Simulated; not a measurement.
# LiBeB: one candidate structure, part 3 of 3

Aim: relax LiBeB from this start, MnNbSi type (P-62m, No. 189), and see where it ends.

DFT PBEsol, scalar-relativistic, plane waves, PAW. The steps go on from the part before.

### 5 Relaxing cell and atoms (candidate A)

input.yaml reads:

```yaml
crystal:
  lattice:
    - [5.2439174868, 0.0, 0.0]
    - [-2.6219587434, 4.5413657589, 0.0]
    - [0.0, 0.0, 3.2621506437]
  atoms:
    - { symbol: Li, position: [0.5686732726, 0.0, 0.5] }
    - { symbol: Li, position: [0.4313267274, 0.4313267274, 0.5] }
    - { symbol: Li, position: [0.0, 0.5686732726, 0.5] }
    - { symbol: Be, position: [0.2357645161, 0.0, 0.0] }
    - { symbol: Be, position: [0.7642354839, 0.7642354839, 0.0] }
    - { symbol: Be, position: [0.0, 0.2357645161, 0.0] }
    - { symbol: B, position: [0.3333333333, 0.6666666667, 0.0] }
    - { symbol: B, position: [0.6666666667, 0.3333333333, 0.0] }
    - { symbol: B, position: [0.0, 0.0, 0.5] }
basis:
  ecutwfc: 420
kpoints:
  mp_grid: { grid: [12, 12, 12] }
hamiltonian:
  xc: pbesol
scf:
  occupations: { method: gaussian, width: 0.1 }
output:
  forces: true
  stress: true
  eigenvalues: true
  write_density: true
  write_potential: true
  elf: true
  volumetric_format: npy
relax:
  adjacent_minimum: "off"
  f_tol: 0.01
  max_steps: 80
  cell: { stress_tol: 0.05 }
```

On the command line:

```console
dft run input.yaml --threads 1 --pin off --max-ram 2560MiB --backend cpu --events-out ev --progress --plain --runs-dir out
```

The program printed:

```text
Warning: RAYON_NUM_THREADS=1 ignored (pool sized by the plan → 1); use --threads N
Engine: dft, aarch64-unknown-linux-gnu
Pseudopotentials: kind: paw
Pseudopotential: Li, paw, valence charge 3, recommended cutoff 420 eV (normal), Li.paw
Pseudopotential: Be, paw, valence charge 2, recommended cutoff 420 eV (normal), Be.paw
Pseudopotential: B, paw, valence charge 3, recommended cutoff 420 eV (normal), B.paw
Functional definition: PBEsol
  exchange = pbesol_x
  correlation = pbesol_c
Crystal: 9 atoms, lattice volume = 77.687 Å³
Basis set: ecut = 420 eV, 1541 PW (Γ), exchange–correlation on 72×72×48 points (8 copies of the dense FFT grid, shifted against one another)
Bands: 21, of which v1, the nominal top of the filled ones, is band 12 counted from 1 (11 counted from 0)
Symmetry: 12 space group operations
Space group: P-62m (ITA 189), of the structure as read, at distance tolerance 4.3e-5 Å
k-points: 133 of 1728 (time reversal used)
Non-local potential: Li, projectors of the file, l = 0: 3, l = 1: 2, l = 2: 1
Non-local potential: Be, projectors of the file, l = 0: 2, l = 1: 2, l = 2: 1
Non-local potential: B, projectors of the file, l = 0: 2, l = 1: 2, l = 2: 1
PAW form: soft (Blöchl's): semilocal exchange-correlation on the pseudo side does not see the compensation charge
PAW frozen core: Be, regenerated for the run's functional, and the local potential with it (the file was generated under x = pbe(κ = 0.804, μ = 0.2195149727645171), c = pbe(β = 0.06672455060314922))
PAW frozen core: B, regenerated for the run's functional, and the local potential with it (the file was generated under x = pbe(κ = 0.804, μ = 0.2195149727645171), c = pbe(β = 0.06672455060314922))
PAW one-centre angular grid: Li, 110 points (default); XC on 64 Gauss nodes
PAW one-centre angular grid: Be, 110 points (default); XC on 64 Gauss nodes
PAW one-centre angular grid: B, 110 points (default); XC on 64 Gauss nodes
Initial density: superposition of atomic densities (neutral atoms: chi_scale 0, normalization atom), corrected by the library's trained network
Initial wavefunctions: pseudopotential atomic-orbital guess
Functional: x = pbesol(κ = 0.804, μ = 0.12345679012345678), c = pbesol(β = 0.046)
SCF iter   1: F=—  HF=-1334.926851 eV  |F-HF|=—  |Δ(HF+E_count)|=         —  Δρ=3.44e-3  dr2=9.37e-3  ethr=1.77e-3  ⟨swp⟩=5.8  Hψ=15120  notcnv=0  defer=92
preconditioner: auto → none  [metal: Δε(μ)=0.010 eV  Ē_g=9.032 eV  σ=0.100 eV  W_gap=0.06  n_scr=8 (ndim 8)  ℏωp=17.9 eV  f_vac=0.000  D(μ)=2.71/eV (n_scr^D=26)  sad-step TF]
SCF iter   2: F=—  HF=-1334.922461 eV  |F-HF|=—  |Δ(HF+E_count)|=   4.39e-3  Δρ=2.28e-3  dr2=5.00e-3  ethr=3.90e-5  ⟨swp⟩=1.1  Hψ=3937  notcnv=0  defer=152
SCF iter   3: F=—  HF=-1334.921304 eV  |F-HF|=—  |Δ(HF+E_count)|=   1.16e-3  Δρ=9.58e-4  dr2=1.52e-3  ethr=2.08e-5  ⟨swp⟩=2.0  Hψ=3572  notcnv=0  defer=152
SCF iter   4: F=—  HF=-1334.920809 eV  |F-HF|=—  |Δ(HF+E_count)|=   4.95e-4  Δρ=2.16e-4  dr2=5.46e-5  ethr=6.35e-6  ⟨swp⟩=2.3  Hψ=3457  notcnv=0  defer=152
SCF iter   5: F=—  HF=-1334.920787 eV  |F-HF|=—  |Δ(HF+E_count)|=   2.24e-5  Δρ=3.74e-5  dr2=1.57e-6  ethr=2.28e-7  ⟨swp⟩=2.0  Hψ=3538  notcnv=0  defer=152
SCF iter   6: F=—  HF=-1334.920786 eV  |F-HF|=—  |Δ(HF+E_count)|=   2.74e-7  Δρ=1.19e-5  dr2=1.85e-7  ethr=6.54e-9  ⟨swp⟩=2.3  Hψ=3399  notcnv=0  defer=152
SCF iter   7: F=-1334.920786 eV  HF=-1334.920786 eV  |F-HF|=8.21e-10  |Δ(HF+E_count)|=   5.88e-8  Δρ=8.91e-7  dr2=1.16e-9  ethr=4.17e-10  ⟨swp⟩=11.3  Hψ=16069  notcnv=0
SCF 1 converged in 7 iterations: F = -1334.920786 eV  dr2 = 1.16e-9
relax step   1: F+E_penalty+E_count = -1334.92078626 eV  Δ(F+E_penalty+E_count) = +0.000e0 eV  max|allowed force component| = 6.155e-2 eV/Å  Δτ_max = 0.0000 Å  P = +0.117 GPa  Ω = 77.687 Å³  (7 SCF iters, dr2 threshold 1.00e-7 eV, accepted)
Crystal: 9 atoms, lattice volume = 77.759 Å³
Initial density: handed on by an earlier stage of this run
Initial wavefunctions: those handed on with the density
iter 1 solved again at ethr=3.00e-6 eV; its pass at ethr=3.10e-3 eV (dr2=7.21e-4 eV) is discarded
SCF iter   1: F=—  HF=-1334.921354 eV  |F-HF|=—  |Δ(HF+E_count)|=         —  Δρ=5.16e-4  dr2=7.31e-4  ethr=3.00e-6  ⟨swp⟩=1.3  Hψ=12863  notcnv=0
preconditioner: auto → none  [metal: Δε(μ)=0.011 eV  Ē_g=9.033 eV  σ=0.100 eV  W_gap=0.06  n_scr=8 (ndim 8)  ℏωp=17.9 eV  f_vac=0.000  D(μ)=2.72/eV (n_scr^D=26)]
SCF iter   2: F=—  HF=-1334.921215 eV  |F-HF|=—  |Δ(HF+E_count)|=   1.38e-4  Δρ=1.21e-4  dr2=2.15e-5  ethr=3.00e-6  ⟨swp⟩=1.0  Hψ=2793  notcnv=0
SCF iter   3: F=—  HF=-1334.921208 eV  |F-HF|=—  |Δ(HF+E_count)|=   7.57e-6  Δρ=3.57e-5  dr2=8.26e-7  ethr=8.94e-8  ⟨swp⟩=1.5  Hψ=3002  notcnv=0
iter 4 did not close the SCF: its close was put off for the readings that it lacked (scf_convergence_deferred on its scf_iter line)
SCF iter   4: F=-1334.921208 eV  HF=-1334.921208 eV  |F-HF|=1.63e-9  |Δ(HF+E_count)|=   7.37e-9  Δρ=6.18e-6  dr2=2.02e-8  ethr=3.44e-9  ⟨swp⟩=2.5  Hψ=3868  notcnv=0
iter 5 did not close the SCF: its close was put off for the readings that it lacked (scf_convergence_deferred on its scf_iter line)
SCF iter   5: F=-1334.921208 eV  HF=-1334.921208 eV  |F-HF|=2.50e-10  |Δ(HF+E_count)|=   3.16e-9  Δρ=1.08e-6  dr2=3.63e-10  ethr=8.42e-11  ⟨swp⟩=2.3  Hψ=3878  notcnv=0
SCF iter   6: F=-1334.921208 eV  HF=-1334.921208 eV  |F-HF|=4.55e-12  |Δ(HF+E_count)|=  2.86e-10  Δρ=1.07e-7  dr2=9.33e-12  ethr=1.51e-12  ⟨swp⟩=3.2  Hψ=10672  notcnv=0
SCF 2 converged in 6 iterations: F = -1334.921208 eV  dr2 = 9.33e-12
relax step   2: F+E_penalty+E_count = -1334.92120782 eV  Δ(F+E_penalty+E_count) = -4.216e-4 eV  max|allowed force component| = 2.523e-2 eV/Å  Δτ_max = 0.0029 Å  P = +0.036 GPa  Ω = 77.759 Å³  energy of the carried Pulay correction = -3.290e-5 eV  (6 SCF iters, dr2 threshold 2.37e-7 eV, accepted)
Crystal: 9 atoms, lattice volume = 77.801 Å³
iter 1 solved again at ethr=2.55e-6 eV; its pass at ethr=3.10e-3 eV (dr2=6.11e-4 eV) is discarded
SCF iter   1: F=—  HF=-1334.921443 eV  |F-HF|=—  |Δ(HF+E_count)|=         —  Δρ=4.82e-4  dr2=6.24e-4  ethr=2.55e-6  ⟨swp⟩=1.2  Hψ=12797  notcnv=0
preconditioner: auto → none  [metal: Δε(μ)=0.003 eV  Ē_g=9.029 eV  σ=0.100 eV  W_gap=0.02  n_scr=8 (ndim 8)  ℏωp=17.9 eV  f_vac=0.000  D(μ)=2.72/eV (n_scr^D=26)]
SCF iter   2: F=—  HF=-1334.921329 eV  |F-HF|=—  |Δ(HF+E_count)|=   1.14e-4  Δρ=1.22e-4  dr2=2.14e-5  ethr=2.55e-6  ⟨swp⟩=1.0  Hψ=2794  notcnv=0
SCF iter   3: F=—  HF=-1334.921318 eV  |F-HF|=—  |Δ(HF+E_count)|=   1.09e-5  Δρ=3.48e-5  dr2=8.32e-7  ethr=8.94e-8  ⟨swp⟩=1.5  Hψ=2987  notcnv=0
iter 4 did not close the SCF: its close was put off for the readings that it lacked (scf_convergence_deferred on its scf_iter line)
SCF iter   4: F=-1334.921318 eV  HF=-1334.921318 eV  |F-HF|=1.60e-9  |Δ(HF+E_count)|=   1.81e-8  Δρ=5.70e-6  dr2=1.77e-8  ethr=3.47e-9  ⟨swp⟩=2.5  Hψ=3886  notcnv=0
iter 5 did not close the SCF: its close was put off for the readings that it lacked (scf_convergence_deferred on its scf_iter line)
SCF iter   5: F=-1334.921318 eV  HF=-1334.921318 eV  |F-HF|=2.68e-10  |Δ(HF+E_count)|=   2.61e-9  Δρ=1.11e-6  dr2=3.68e-10  ethr=7.36e-11  ⟨swp⟩=2.3  Hψ=3836  notcnv=0
SCF iter   6: F=-1334.921318 eV  HF=-1334.921318 eV  |F-HF|=5.23e-12  |Δ(HF+E_count)|=  3.00e-10  Δρ=1.26e-7  dr2=1.24e-11  ethr=1.53e-12  ⟨swp⟩=3.2  Hψ=10688  notcnv=0
SCF 3 converged in 6 iterations: F = -1334.921318 eV  dr2 = 1.24e-11
relax step   3: F+E_penalty+E_count = -1334.92131789 eV  Δ(F+E_penalty+E_count) = -1.101e-4 eV  max|allowed force component| = 4.243e-4 eV/Å  Δτ_max = 0.0020 Å  P = -0.012 GPa  Ω = 77.801 Å³  energy of the carried Pulay correction = -5.211e-5 eV  (6 SCF iters, accepted)
Initial wavefunctions: pseudopotential atomic-orbital guess (no wavefunctions were taken with the density)
iter 1 solved again at ethr=1.83e-6 eV; its pass at ethr=3.10e-3 eV (dr2=4.38e-4 eV) is discarded
SCF iter   1: F=—  HF=-1334.921375 eV  |F-HF|=—  |Δ(HF+E_count)|=         —  Δρ=2.18e-5  dr2=8.60e-9  ethr=1.83e-6  ⟨swp⟩=2.1  Hψ=20821  notcnv=0
eigensolver tolerance schedule: the retry pair's looser diagonalisation over-reported the residual by 50953.21 of it (diagonalisation noise at an unbounded share of the residual, at the tolerance the schedule requests for it); recorded, not acted on — ethr = c·dr2/N_el stays at c = 1.0e-1
preconditioner: auto → none  [metal: Δε(μ)=0.001 eV  Ē_g=9.029 eV  σ=0.100 eV  W_gap=0.01  n_scr=8 (ndim 8)  ℏωp=17.9 eV  f_vac=0.000  D(μ)=2.72/eV (n_scr^D=26)]
SCF iter   2: F=—  HF=-1334.921370 eV  |F-HF|=—  |Δ(HF+E_count)|=   5.26e-6  Δρ=1.09e-5  dr2=2.24e-9  ethr=3.59e-11  ⟨swp⟩=3.0  Hψ=5166  notcnv=0
SCF iter   3: F=—  HF=-1334.921370 eV  |F-HF|=—  |Δ(HF+E_count)|=   1.03e-8  Δρ=3.44e-6  dr2=2.27e-10  ethr=9.34e-12  ⟨swp⟩=2.0  Hψ=4078  notcnv=0
iter 4 did not close the SCF: its close was put off for the readings that it lacked (scf_convergence_deferred on its scf_iter line)
SCF iter   4: F=-1334.921370 eV  HF=-1334.921370 eV  |F-HF|=8.19e-12  |Δ(HF+E_count)|=   1.11e-9  Δρ=1.26e-7  dr2=4.82e-12  ethr=1.00e-12  ⟨swp⟩=2.0  Hψ=4372  notcnv=0
iter 5 did not close the SCF: its close was put off for the readings that it lacked (scf_convergence_deferred on its scf_iter line)
SCF iter   5: F=-1334.921370 eV  HF=-1334.921370 eV  |F-HF|=1.82e-12  |Δ(HF+E_count)|=  4.32e-12  Δρ=5.99e-8  dr2=1.29e-12  ethr=1.00e-12  ⟨swp⟩=1.0  Hψ=2793  notcnv=0
iter 6 did not close the SCF: its close was put off for the readings that it lacked (scf_convergence_deferred on its scf_iter line)
SCF iter   6: F=-1334.921370 eV  HF=-1334.921370 eV  |F-HF|=2.27e-13  |Δ(HF+E_count)|=  9.09e-13  Δρ=2.08e-8  dr2=1.46e-13  ethr=1.00e-12  ⟨swp⟩=1.0  Hψ=2793  notcnv=0
iter 7 did not close the SCF: its close was put off for the readings that it lacked (scf_convergence_deferred on its scf_iter line)
SCF iter   7: F=-1334.921370 eV  HF=-1334.921370 eV  |F-HF|=6.82e-13  |Δ(HF+E_count)|=  2.27e-13  Δρ=7.11e-9  dr2=1.49e-14  ethr=1.00e-12  ⟨swp⟩=1.0  Hψ=2793  notcnv=0
SCF iter   8: F=-1334.921370 eV  HF=-1334.921370 eV  |F-HF|=0.00e0  |Δ(HF+E_count)|=  2.27e-13  Δρ=2.46e-9  dr2=1.90e-15  ethr=1.00e-12  ⟨swp⟩=2.0  Hψ=7762  notcnv=0
SCF 4 converged in 8 iterations: F = -1334.921370 eV  dr2 = 1.90e-15
relax step   4: F+E_penalty+E_count = -1334.92136998 eV  Δ(F+E_penalty+E_count) = -5.208e-5 eV  max|allowed force component| = 4.258e-4 eV/Å  Δτ_max = 0.0000 Å  P = -0.011 GPa  Ω = 77.801 Å³  stress off target by 1.08e-2 GPa  SCF on the basis re-selected at this cell (its energy is not comparable with the rows above)  (8 SCF iters)
basis re-selected at this cell: Δ(F+E_penalty+E_count) = -5.208e-5 eV, ΔP = +0.001 GPa vs the last step (what re-selecting the basis moved, of the pressure what is left beyond the Pulay correction that the steps carried, after the strain that the cell walked since its last selection, with what the two solves' SCF thresholds leave and, on support functions, any second-order correction that the steps lacked; it is no measure of the basis error at this ecutwfc). This SCF's stress stands 1.08e-2 GPa from its target on what of the cell is left free (relax.cell.stress_tol is 5.00e-2 GPa) and its largest allowed force component is 4.26e-4 eV/Å (relax.f_tol is 1.00e-2 eV/Å): within both
SCF converged after 8 iterations
Free energy (F): -1334.921370 eV
Harris-Foulkes:  -1334.921370 eV  (|F-HF|=0.00e0)
Internal energy: -1334.907786 eV  (E = F + TS)
E sigma→0 (E₀):  -1334.914578 eV
Entropy (-TS):   -0.013584 eV (-1.509 meV/atom)
Fermi energy:    5.869551 eV
--- Per-component energies (eV) ---
  E_band       = -197.460216
  E_kinetic    = 262.805871
  E_local      = -360.437334  (includes V_loc(G=0)·N_el)
  E_nonlocal   = -46.383614
  E_hartree    = 103.875770
  E_xc         = -183.532899
  E_vxc        = -214.087289  (∫ρ·V_xc dr)
  E_paw        = -456.800890  (= ΣΔE_a)
  E_vpaw       = -47.109427  (= ΣTr[D̂ρ^β])
  E_aug_tail   = 0.000037  (compensation charges beyond the density's cutoff)
  E_ewald      = -654.507453
  E_core_change = 0.072727  (= ΣΔE_core)
  E_smearing   = -0.013584  (= −TS)
  E_closure    = 0.000000  (closes the sum)
  Σ components = -1334.921370   (vs F -1334.921370, Δ=0.00e0)
--- Forces (eV/Å), atoms counted from 1 ---
  atom   1  Li     0.00030809    -0.00000000     0.00000000
  atom   2  Li    -0.00015404    -0.00026681     0.00000000
  atom   3  Li    -0.00015404     0.00026681     0.00000000
  atom   4  Be    -0.00042576     0.00000000    -0.00000000
  atom   5  Be     0.00021288     0.00036872    -0.00000000
  atom   6  Be     0.00021288    -0.00036872     0.00000000
  atom   7  B      0.00000000     0.00000000     0.00000000
  atom   8  B      0.00000000    -0.00000000    -0.00000000
  atom   9  B     -0.00000000    -0.00000000     0.00000000
  max |Σ_I F_I| component: 1.31e-16 eV/Å
--- Stress (GPa, compression-positive) ---
       -0.010824      -0.000000       0.000000
       -0.000000      -0.010824      -0.000000
        0.000000      -0.000000      -0.010443
  P = ⅓ Tr σ = -0.0107 GPa (-0.107 kbar)
--- Band table (eV; the first three rows and the last of 133) ---
  k-point 0: bands = ["-38.0829", "-38.0373", "-38.0373", "-4.2771", "-0.9393", "0.0636", "1.5717", "1.5717", "2.5815", "2.5815", "4.2092", "7.9855", "8.5587", "8.5587", "9.2048", "10.3860", "12.5277", "12.5277", "14.2648", "14.2648", "14.3874"]
  k-point 1: bands = ["-38.0826", "-38.0370", "-38.0370", "-4.2140", "-0.9044", "0.1380", "1.6441", "1.6441", "2.5951", "2.5951", "3.8053", "7.6293", "8.3866", "8.3866", "8.7474", "10.9813", "12.1528", "12.1528", "14.6753", "14.6753", "14.7562"]
  k-point 2: bands = ["-38.0815", "-38.0361", "-38.0361", "-4.0261", "-0.8123", "0.3592", "1.8599", "1.8599", "2.6328", "2.6328", "2.8999", "6.8355", "7.7175", "7.8611", "7.8611", "11.6874", "11.6874", "12.3886", "14.1531", "14.1531", "15.3404"]
  k-point 132: bands = ["-38.0549", "-38.0549", "-38.0330", "-1.1572", "-0.9469", "-0.9469", "-0.6947", "2.4318", "2.4318", "3.3991", "5.1051", "5.1051", "5.8327", "5.8327", "7.8209", "10.6296", "10.6296", "11.3523", "12.9362", "12.9362", "13.0268"]
--- Relaxed structure (3 steps of the walk, 3 accepted, 1 SCFs on fresh bases) ---
  F+E_penalty+E_count = -1334.92136998 eV   max|allowed force component| = 4.258e-4 eV/Å   (the final SCF, on the basis selected at the relaxed cell)
  cell:  # Å, volume = 77.8014 Å³
    - [5.2492583873429695, -1.9765302555786785e-19, 1.2820737195941886e-34]
    - [-2.6246291936714847, 4.545991114467547, 3.838632116118052e-35]
    - [7.975559531936147e-35, 7.362054952556444e-35, 3.2603251938852806]
  atoms:
    - { symbol: Li, position: [0.5696142978315653, -3.602213108764349e-20, 0.5] }
    - { symbol: Li, position: [0.43038570216843464, 0.4303857021684346, 0.5] }
    - { symbol: Li, position: [-5.551115123125783e-17, 0.5696142978315651, 0.5] }
    - { symbol: Be, position: [0.23503308299788583, -2.879647521242478e-22, 0.0] }
    - { symbol: Be, position: [0.764966917002114, 0.7649669170021139, 0.0] }
    - { symbol: Be, position: [-1.3877787807814457e-17, 0.2350330829978858, 1.3363823550460978e-51] }
    - { symbol: B, position: [0.3333333333333332, 0.6666666666666666, 0.0] }
    - { symbol: B, position: [0.6666666666666667, 0.33333333333333326, 0.0] }
    - { symbol: B, position: [-1.4849782378991777e-20, -1.5915948784915466e-20, 0.5] }
```

It took 1.7 min on 1 thread of Arm Neoverse V1, shared host; peak memory 0.47 GiB.

The steps of the relaxation:

| step | energy from step 1 (eV/cell) | largest force component (eV/Å) | pressure (GPa) | volume (Å³) |
| --- | --- | --- | --- | --- |
| 1 | 0.0000 | 0.0615 | 0.12 | 77.69 |
| 2 | -0.0004 | 0.0252 | 0.04 | 77.76 |
| 3 | -0.0005 | 0.0004 | -0.01 | 77.80 |
| 4 | -0.0006 | 0.0004 | -0.01 | 77.80 |

Step 1 is the start. Step 4 repeats the geometry before it on a plane-wave basis chosen anew for that cell, so its energy need not be comparable with the rows above.

|  | before | after | change |
| --- | --- | --- | --- |
| a (Å) | 5.244 | 5.249 | +0.1 % |
| b (Å) | 5.244 | 5.249 | +0.1 % |
| c (Å) | 3.262 | 3.260 | -0.1 % |
| volume (Å³/atom) | 8.63 | 8.64 | +0.1 % |
| shortest distance (Å) | 2.047 | 2.044 | -0.1 % |
| space group (0.01 Å) | P-62m | P-62m | same |

The run keeps the 12 symmetry operations of the start, so it could not have lowered the symmetry.

Density in a lattice plane of the grid's cell (edges 5.25 and 3.26 Å, at 1.000 of the third edge), which holds Li and Be and B.

Ten even steps from ' ' (0.07 e/Å³) to '@' (8.01 e/Å³):
```
                                                
                                                
                                                
                                                
                        ::++++--                
                        --%%@@++..              
                        ::++++--                
                                                
                                                
                                                
                                                
                                                
```
Columns run along the first of these edges and rows up along the second, over one cell in 24 and 12 even steps from the bottom left corner. Atoms in the plane (fractional): Li at (0.57, 0.50), Be at (0.24, 0.00), B at (1.00, 0.50).

ELF in the same plane.

Ten even steps from ' ' (0.00) to '@' (0.98):
```
****++--..      ::==++++--::::::::----==++++****
######**==::....--======::........::==++**######
%%%%%%%%##++==----==--::..        ::==**####%%%%
****##%%##**++==--::..    ::::..  ..--**######**
..::==**##**++--::..  ..++%%@@**..  ::++****==::
    ::++****++--::    ::##@@@@@@::  ::++**++::  
..::==**##**++--::..  ..++%%@@**..  ::++****==::
****##%%##**++==--::..    ::::..  ..--**######**
%%%%%%%%##++==----==--::..        ::==**####%%%%
######**==::....--======::........::==++**######
****++--..      ::==++++--::::::::----==++++****
++++==::        ..==++++==--::::::----====++++++
```
Columns run along the first of these edges and rows up along the second, over one cell in 24 and 12 even steps from the bottom left corner. Atoms in the plane (fractional): Li at (0.57, 0.50), Be at (0.24, 0.00), B at (1.00, 0.50).

Both are smooth fields of the valence electrons: close to the nuclei they are not physical.

Outside the cores ELF peaks at 0.88 on the B–Be line, 0.9 Å from B; 0.83 beside B, off the lines to its neighbours, 0.9 Å from B.

### 6 Ranking

This closing draws on all 3 parts.

Formation energies count from the elements, computed with the same settings in runs not shown here.

Rows marked E are candidates relaxed earlier by the same steps.

```
candidate                                                             start  space group at the end  atoms  volume (Å³/atom)  energy above the lowest (meV/atom)  gap on the mesh (eV)  formation energy (eV/atom)
       E1  structure listed in a database for this formula (P2_1/m, No. 11)                  P2_1/m      6             10.27                                 0.0                  0.00                      -0.120
       E3                                        PrTeAs type (Pnma, No. 62)                    Pnma     12             10.85                                27.5                  0.00                      -0.092
       E2   structure listed in a database for this formula (P3m1, No. 156)                    P3m1     12              9.46                               123.1                  0.00                      +0.003
        A                                      MnNbSi type (P-62m, No. 189)                   P-62m      9              8.64                               468.5                  0.00                      +0.348
```

The lowest is E1, in P2_1/m; E3 follows 28 meV/atom higher. Other structures, not tried here, may lie lower. With -0.12 eV/atom the lowest lies under the elements, which doesn't yet make it stable against other compounds of them.
